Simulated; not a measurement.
# C4H12O4Ti: a spread of methods and bases, part 2 of 2

Gaussian basis; the settings change from run to run. The steps go on from the part before.

## 9. wB97X-V/aug-cc-pVDZ

This run has multiplicity 3, restricted open-shell orbitals, high accuracy.

in.yaml reads:

```yaml
crystal:
  periodic: [false, false, false]
  atoms:
    - {symbol: C, position_ang: [2.318229, 1.565096, -1.186014]}
    - {symbol: O, position_ang: [1.592433, 0.728081, -0.346116]}
    - {symbol: Ti, position_ang: [-0.006470, 0.000612, 0.002049]}
    - {symbol: O, position_ang: [-1.113651, 0.365688, -1.357301]}
    - {symbol: C, position_ang: [-2.359466, 0.860214, -1.726340]}
    - {symbol: O, position_ang: [-0.701465, 0.675640, 1.508115]}
    - {symbol: C, position_ang: [-1.048861, 0.422757, 2.830279]}
    - {symbol: O, position_ang: [0.196989, -1.767150, 0.203565]}
    - {symbol: C, position_ang: [1.066572, -2.846031, 0.091088]}
    - {symbol: H, position_ang: [3.271699, 1.095686, -1.451617]}
    - {symbol: H, position_ang: [1.768205, 1.776453, -2.110622]}
    - {symbol: H, position_ang: [2.532985, 2.515647, -0.685033]}
    - {symbol: H, position_ang: [-2.253575, 1.557192, -2.564791]}
    - {symbol: H, position_ang: [-2.840090, 1.390215, -0.895556]}
    - {symbol: H, position_ang: [-3.016487, 0.042306, -2.042565]}
    - {symbol: H, position_ang: [-2.047159, 0.822368, 3.039327]}
    - {symbol: H, position_ang: [-0.338186, 0.905046, 3.510715]}
    - {symbol: H, position_ang: [-1.056518, -0.653045, 3.041708]}
    - {symbol: H, position_ang: [1.004282, -3.473604, 0.986776]}
    - {symbol: H, position_ang: [0.801782, -3.460990, -0.776302]}
    - {symbol: H, position_ang: [2.104256, -2.511383, -0.024367]}
basis:
  gaussian: {orbitals: aug-cc-pVDZ}
magnetization: {spin_polarized: false, initial_magnetization: 2}
hamiltonian: {xc: {name: wB97X-V}}
accuracy: high
output: {forces: true}
```

On the command line:

```bash
$ dft run in.yaml --threads 4 --pin off --events-out ev --progress --plain --max-ram 46080MiB --backend cuda --devices 0, --max-vram 37GiB
```

The log of the run, cut to the lines that bear on the results:

```text
Functional definition: wB97X-V
  name "wB97X-V"
  cite "Mardirossian & Head-Gordon, Phys. Chem. Chem. Phys. 16, 9904 (2014) doi:10.1039/C3CP54374A"
  cite "Becke, J. Chem. Phys. 107, 8554 (1997) doi:10.1063/1.475007"
  cite "Vydrov & Van Voorhis, J. Chem. Phys. 133, 244103 (2010) doi:10.1063/1.3521275"
[...]
      + integral(e_c_pw_opposite_spin*poly(b97_u_opposite, cos0, cos1)) + vv10(b, c)
7039 factors; integrals over basis functions are off by at most 4.8e-9 eV
1217 factors; integrals over basis functions are off by at most 2.2e-9 eV
[...]
mean field -35641.24686199 eV, -1309.7916636733 hartree, gradient 6.3e-8 eV, S^2 2.000000; 6 other end points of the search recorded, 0 dependent functions left out
[...]
reference -35641.24686131 eV, -1309.7916636482 hartree; 46, 44 occupied and 305, 307 virtual orbitals, 7039 factors
Total energy: -35641.24686131 eV, -1309.7916636482 hartree
[...]
Atom 11 at     2.532985     2.515647    -0.685033 Å, force     0.090133     0.290610     0.062952 eV/Å
Atom 12 at    -2.253575     1.557192    -2.564791 Å, force     0.037337     0.052770    -0.273401 eV/Å
Atom 13 at    -2.840090     1.390215    -0.895556 Å, force    -0.111775    -0.052833     0.301727 eV/Å
Atom 14 at    -3.016487     0.042306    -2.042565 Å, force    -0.159973    -0.329453    -0.057911 eV/Å
Atom 15 at    -2.047159     0.822368     3.039327 Å, force    -0.286562     0.067435     0.118835 eV/Å
Atom 16 at    -0.338186     0.905046     3.510715 Å, force     0.156816     0.091556     0.251969 eV/Å
Atom 17 at    -1.056518    -0.653045     3.041708 Å, force    -0.029661    -0.325027     0.113072 eV/Å
Atom 18 at     1.004282    -3.473604     0.986776 Å, force    -0.129512    -0.195072     0.155938 eV/Å
Atom 19 at     0.801782    -3.460990    -0.776302 Å, force    -0.135188    -0.128417    -0.320731 eV/Å
Atom 20 at     2.104256    -2.511383    -0.024367 Å, force     0.188036     0.171750    -0.203904 eV/Å
Dipole moment:    -0.273770    -0.426600    -0.350324 e Å
```

Run time: 63 s. Hardware: 1 × H100 (card shared with other runs) with 4 threads of AMD EPYC 7R13, shared host; peak host memory 2.4 GiB.

Largest force 3.905 eV/Å, dipole 2.96 D.

## 10. MP2/ANO-RCC-VTZP

Set apart from the defaults: finite nuclei, high accuracy.

in.yaml, as its differences from that of step 9:

```diff
@@ -25,5 +25,5 @@
 basis:
-  gaussian: {orbitals: aug-cc-pVDZ}
-magnetization: {spin_polarized: false, initial_magnetization: 2}
-hamiltonian: {xc: {name: wB97X-V}}
+  gaussian: {orbitals: ANO-RCC-VTZP, nuclear_model: gaussian}
+hamiltonian: {xc: {name: HF}}
+correlation: {method: mp2}
 accuracy: high
```

Same command.

The log of the run, cut to the lines that bear on the results:

```text
Functional definition: HF
  name "HF"
  cite "Fock, Z. Phys. 61, 126 (1930) doi:10.1007/BF01340294"
  parent pbe
[...]
9265 factors; integrals over basis functions are off by at most 3.8e-9 eV
[...]
mean field -35682.63428724 eV, -1311.3126234979 hartree, gradient 2.5e-8 eV, S^2 0.000000; 0 other end points of the search recorded, 0 dependent functions left out
13 core orbitals not correlated: weight in the atoms' cores, before any rotation towards them, 1.000 or more for the frozen orbitals, at most 0.000 for the correlated occupied ones
reference -35682.63428724 eV, -1311.3126234979 hartree; 32, 32 occupied and 422, 422 virtual orbitals, 9265 factors
second order -58.45688496 eV of doubles, -0.00000000 eV of singles
[...]
Total energy: -35741.09117220 eV, -1313.4608743968 hartree
Relativity: scalar
[...]
Atom 11 at     2.532985     2.515647    -0.685033 Å, force    -0.051312    -0.147870    -0.048987 eV/Å
Atom 12 at    -2.253575     1.557192    -2.564791 Å, force     0.009491    -0.103396     0.121768 eV/Å
Atom 13 at    -2.840090     1.390215    -0.895556 Å, force     0.099124    -0.081924    -0.090905 eV/Å
Atom 14 at    -3.016487     0.042306    -2.042565 Å, force     0.118413     0.098237     0.056670 eV/Å
Atom 15 at    -2.047159     0.822368     3.039327 Å, force     0.141927    -0.050466    -0.053940 eV/Å
Atom 16 at    -0.338186     0.905046     3.510715 Å, force    -0.085083    -0.063225    -0.125120 eV/Å
Atom 17 at    -1.056518    -0.653045     3.041708 Å, force     0.012611     0.141443    -0.068339 eV/Å
Atom 18 at     1.004282    -3.473604     0.986776 Å, force    -0.007330     0.106455    -0.119105 eV/Å
Atom 19 at     0.801782    -3.460990    -0.776302 Å, force     0.017347     0.112898     0.117714 eV/Å
Atom 20 at     2.104256    -2.511383    -0.024367 Å, force    -0.156402    -0.006886     0.017315 eV/Å
Dipole moment:     0.000430     0.000061     0.000134 e Å
```

It took 98 s on 1 × H100 (card shared with other runs) with 4 threads of AMD EPYC 7R13, shared host; peak host memory 5.3 GiB.

Largest force 0.770 eV/Å, dipole 0.00 D.

## 11. All runs side by side

| level | charge | multiplicity | geometry | functions | energy (eV) | time |
| --- | --- | --- | --- | --- | --- | --- |
| SPW92/pcseg-2 | -1 | 2 | relaxed, point charge | 464 | -35501.127 | 11 s |
| revPBE0/pcseg-2 | 1 | 2 | relaxed, point charge | 464 | -35745.084 | 10 s |
| revPBE0/def2-SVPD | 0 | 1 | shaken | 302 | -35738.502 | 2.9 s |
| PBE0-DH/def2-TZVPP | 0 | 1 | relaxed | 480 | -35636.936 | 7 s |
| revPBE/ANO-RCC-VTZP | 0 | 3 | relaxed | 467 | -35773.629 | 50 s |
| BLYP/def2-mTZVPP | 1 | 2 | relaxed | 265 | -35646.772 | 46 s |
| revPBE/aug-pcseg-2 | 0 | 1 | relaxed | 725 | -35651.518 | 22 s |
| wB97X-V/aug-cc-pVDZ | 0 | 3 | relaxed | 351 | -35641.247 | 63 s |
| MP2/ANO-RCC-VTZP | 0 | 1 | relaxed | 467 | -35741.091 | 98 s |

## 12. Outcome

The summary covers parts 1 to 2.

| quantity | value |
| --- | --- |
| runs | 9 |
| quickest | revPBE0/def2-SVPD, 2.9 s |
| slowest | MP2/ANO-RCC-VTZP, 98 s |
| spread of total energies, same state and geometry | 104.2 eV |
| dipole, same state and geometry | 0.00 to 0.00 D |

**Reading.** MP2/ANO-RCC-VTZP took 34 times as long as revPBE0/def2-SVPD. The jobs differ in tasks and options as well as level. The totals spread over 104 eV; they can't be compared across methods or bases. Some of these runs are scalar-relativistic and others not, which shifts the totals of all-electron atoms past neon by eV; core potentials, where a basis has them, take the core out of the total altogether. At the PBE0-D4/def2-TZVP geometry and in the same state, runs without warnings or point charges leave forces up to 0.77 eV/Å (MP2/ANO-RCC-VTZP), against 3.4 eV/Å where the atoms were moved.
